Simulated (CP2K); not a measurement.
Set up this calculation in CP2K 2026.2, as the native input.

```yaml
Task: single point
Functional: LDA
Potentials_or_basis: GTH_POTENTIALS Ir GTH-PADE-q17, Sr GTH-PADE-q10, Ge GTH-PADE-q4; TZVP-MOLOPT-PBE-GTH basis
Density_cutoff: 6803 eV
k_mesh: 7 × 7 × 7
Occupations: fermi-dirac, width 0.0259 eV
Spin: no spin polarisation
SCF_solver: diagonalisation with k points
Quickstep_method: GAPW
EPS_DEFAULT: 1.0E-9
EPS_SCF: 1.0E-6
MAX_SCF: 100
SCF_GUESS: ATOMIC
k_points_reduced_by_the_point_group: yes
Mesh_centred_on_Gamma: yes
CHOLESKY: OFF
EPS_EIGVAL: 1.0E-7
MIXING_METHOD: BROYDEN_MIXING
MIXING_ALPHA: 0.4
MIXING_BETA_1/bohr: 1.5
NBUFFER: 8
NGRIDS: 5
REL_CUTOFF_Ry: 60
Basis_sets: Ir TZVP-MOLOPT-PBE-GTH-q17, Sr TZVP-MOLOPT-PBE-GTH-q10, Ge TZVP-MOLOPT-PBE-GTH-q4
Potentials: Ir GTH-PADE-q17 of GTH_POTENTIALS, Sr GTH-PADE-q10 of GTH_POTENTIALS, Ge GTH-PADE-q4 of GTH_POTENTIALS
ADDED_MOS: "[19]"
CUTOFF_of_the_grids: 500 Ry
```

The structure of SrGe3Ir lies in SrGe3Ir.cif:

```cif
data_SrGe3Ir
_cell_length_a 5.96466315
_cell_length_b 5.96466315
_cell_length_c 5.96466315
_cell_angle_alpha 135.88965064
_cell_angle_beta 135.88965064
_cell_angle_gamma 64.15098324
_space_group_name_H-M_alt 'P1'
_space_group_name_Hall 'P 1'
_space_group_IT_number 1
loop_
_space_group_symop_operation_xyz
'x,y,z'
loop_
_atom_site_label
_atom_site_type_symbol
_atom_site_symmetry_multiplicity
_atom_site_Wyckoff_symbol
_atom_site_fract_x
_atom_site_fract_y
_atom_site_fract_z
_atom_site_occupancy
Ir1 Ir 1 a 0.6496280900 0.6496280900 0.0000000000 1
Sr1 Sr 1 a 0.9999962700 0.9999962700 0.0000000000 1
Ge1 Ge 1 a 0.4116727400 0.4116727400 0.0000000000 1
Ge2 Ge 1 a 0.7538504500 0.2538504500 0.5000000000 1
Ge3 Ge 1 a 0.2538504500 0.7538504500 0.5000000000 1
```

The cell comes from a database or a generator and needn't be the stable form of this composition.

These files were run (other wordings do the same):

srge3ir_scf.inp

```
&GLOBAL
  PROJECT srge3ir_scf
  RUN_TYPE ENERGY_FORCE
  PRINT_LEVEL LOW
&END GLOBAL
&FORCE_EVAL
  METHOD QS
  STRESS_TENSOR ANALYTICAL
  &DFT
    BASIS_SET_FILE_NAME BASIS_MOLOPT_UZH
    POTENTIAL_FILE_NAME GTH_POTENTIALS
    &MGRID
      CUTOFF 500
      REL_CUTOFF 60
      NGRIDS 5
    &END MGRID
    &QS
      METHOD GAPW
      EPS_DEFAULT 1.0E-9
    &END QS
    &KPOINTS
      SCHEME MONKHORST-PACK 7 7 7
      GAMMA_CENTERED T
      SYMMETRY T
      SYMMETRY_BACKEND SPGLIB
    &END KPOINTS
    &SCF
      SCF_GUESS ATOMIC
      EPS_SCF 1.0E-6
      MAX_SCF 100
      ADDED_MOS 19
      CHOLESKY OFF
      EPS_EIGVAL 1.0E-7
      &DIAGONALIZATION ON
        ALGORITHM STANDARD
      &END DIAGONALIZATION
      &MIXING ON
        METHOD BROYDEN_MIXING
        ALPHA 0.4
        BETA 1.5
        NBUFFER 8
      &END MIXING
      &SMEAR ON
        METHOD FERMI_DIRAC
        ELECTRONIC_TEMPERATURE [K] 300.557
      &END SMEAR
    &END SCF
    &XC
      &XC_FUNCTIONAL
        &LDA_X
        &END LDA_X
        &LDA_C_PW
        &END LDA_C_PW
      &END XC_FUNCTIONAL
    &END XC
    &PRINT
      &KPOINTS ON
      &END KPOINTS
      &MULLIKEN ON
      &END MULLIKEN
      &MO ON
        ENERGIES T
        OCCUPATION_NUMBERS T
        &EACH
          QS_SCF 0
        &END EACH
        ADD_LAST NUMERIC
      &END MO
      &E_DENSITY_CUBE ON
        STRIDE 2
      &END E_DENSITY_CUBE
      &V_HARTREE_CUBE ON
        STRIDE 2
      &END V_HARTREE_CUBE
    &END PRINT
  &END DFT
  &SUBSYS
    &CELL
      CELL_FILE_NAME SrGe3Ir.cif
      CELL_FILE_FORMAT CIF
      PERIODIC XYZ
    &END CELL
    &TOPOLOGY
      COORD_FILE_NAME SrGe3Ir.cif
      COORD_FILE_FORMAT CIF
      USE_ELEMENT_AS_KIND T
    &END TOPOLOGY
    &KIND Ir
      BASIS_SET TZVP-MOLOPT-PBE-GTH-q17
      POTENTIAL GTH-PADE-q17
      LEBEDEV_GRID 110
      RADIAL_GRID 80
    &END KIND
    &KIND Sr
      BASIS_SET TZVP-MOLOPT-PBE-GTH-q10
      POTENTIAL GTH-PADE-q10
      LEBEDEV_GRID 110
      RADIAL_GRID 80
    &END KIND
    &KIND Ge
      BASIS_SET TZVP-MOLOPT-PBE-GTH-q4
      POTENTIAL GTH-PADE-q4
      LEBEDEV_GRID 110
      RADIAL_GRID 80
    &END KIND
    &PRINT
      &ATOMIC_COORDINATES ON
      &END ATOMIC_COORDINATES
      &CELL ON
      &END CELL
    &END PRINT
  &END SUBSYS
  &PRINT
    &FORCES ON
    &END FORCES
    &STRESS_TENSOR ON
    &END STRESS_TENSOR
  &END PRINT
&END FORCE_EVAL
```

Potentials or basis: GTH_POTENTIALS Ir GTH-PADE-q17, Sr GTH-PADE-q10, Ge GTH-PADE-q4; TZVP-MOLOPT-PBE-GTH basis.

Launch:

```bash
$ OMP_NUM_THREADS=2 cp2k.psmp -i srge3ir_scf.inp -o srge3ir_scf.out
```

Results of the run:

The pressure is -4.4 GPa and the largest force is 0.097 eV/Å. The band gap on the k mesh is none (metal or under the smearing width) and the mulliken charges are Ir -0.22; Sr +1.17; Ge -0.42, -0.26 e.

Caveat: Mulliken charges move with the basis; the basis of atomic orbitals isn't converged, which shifts pressures, moduli and gaps.

Wall time 110 s on 2 threads of Arm Neoverse N1 (shared host), peak memory 0.62 GiB.
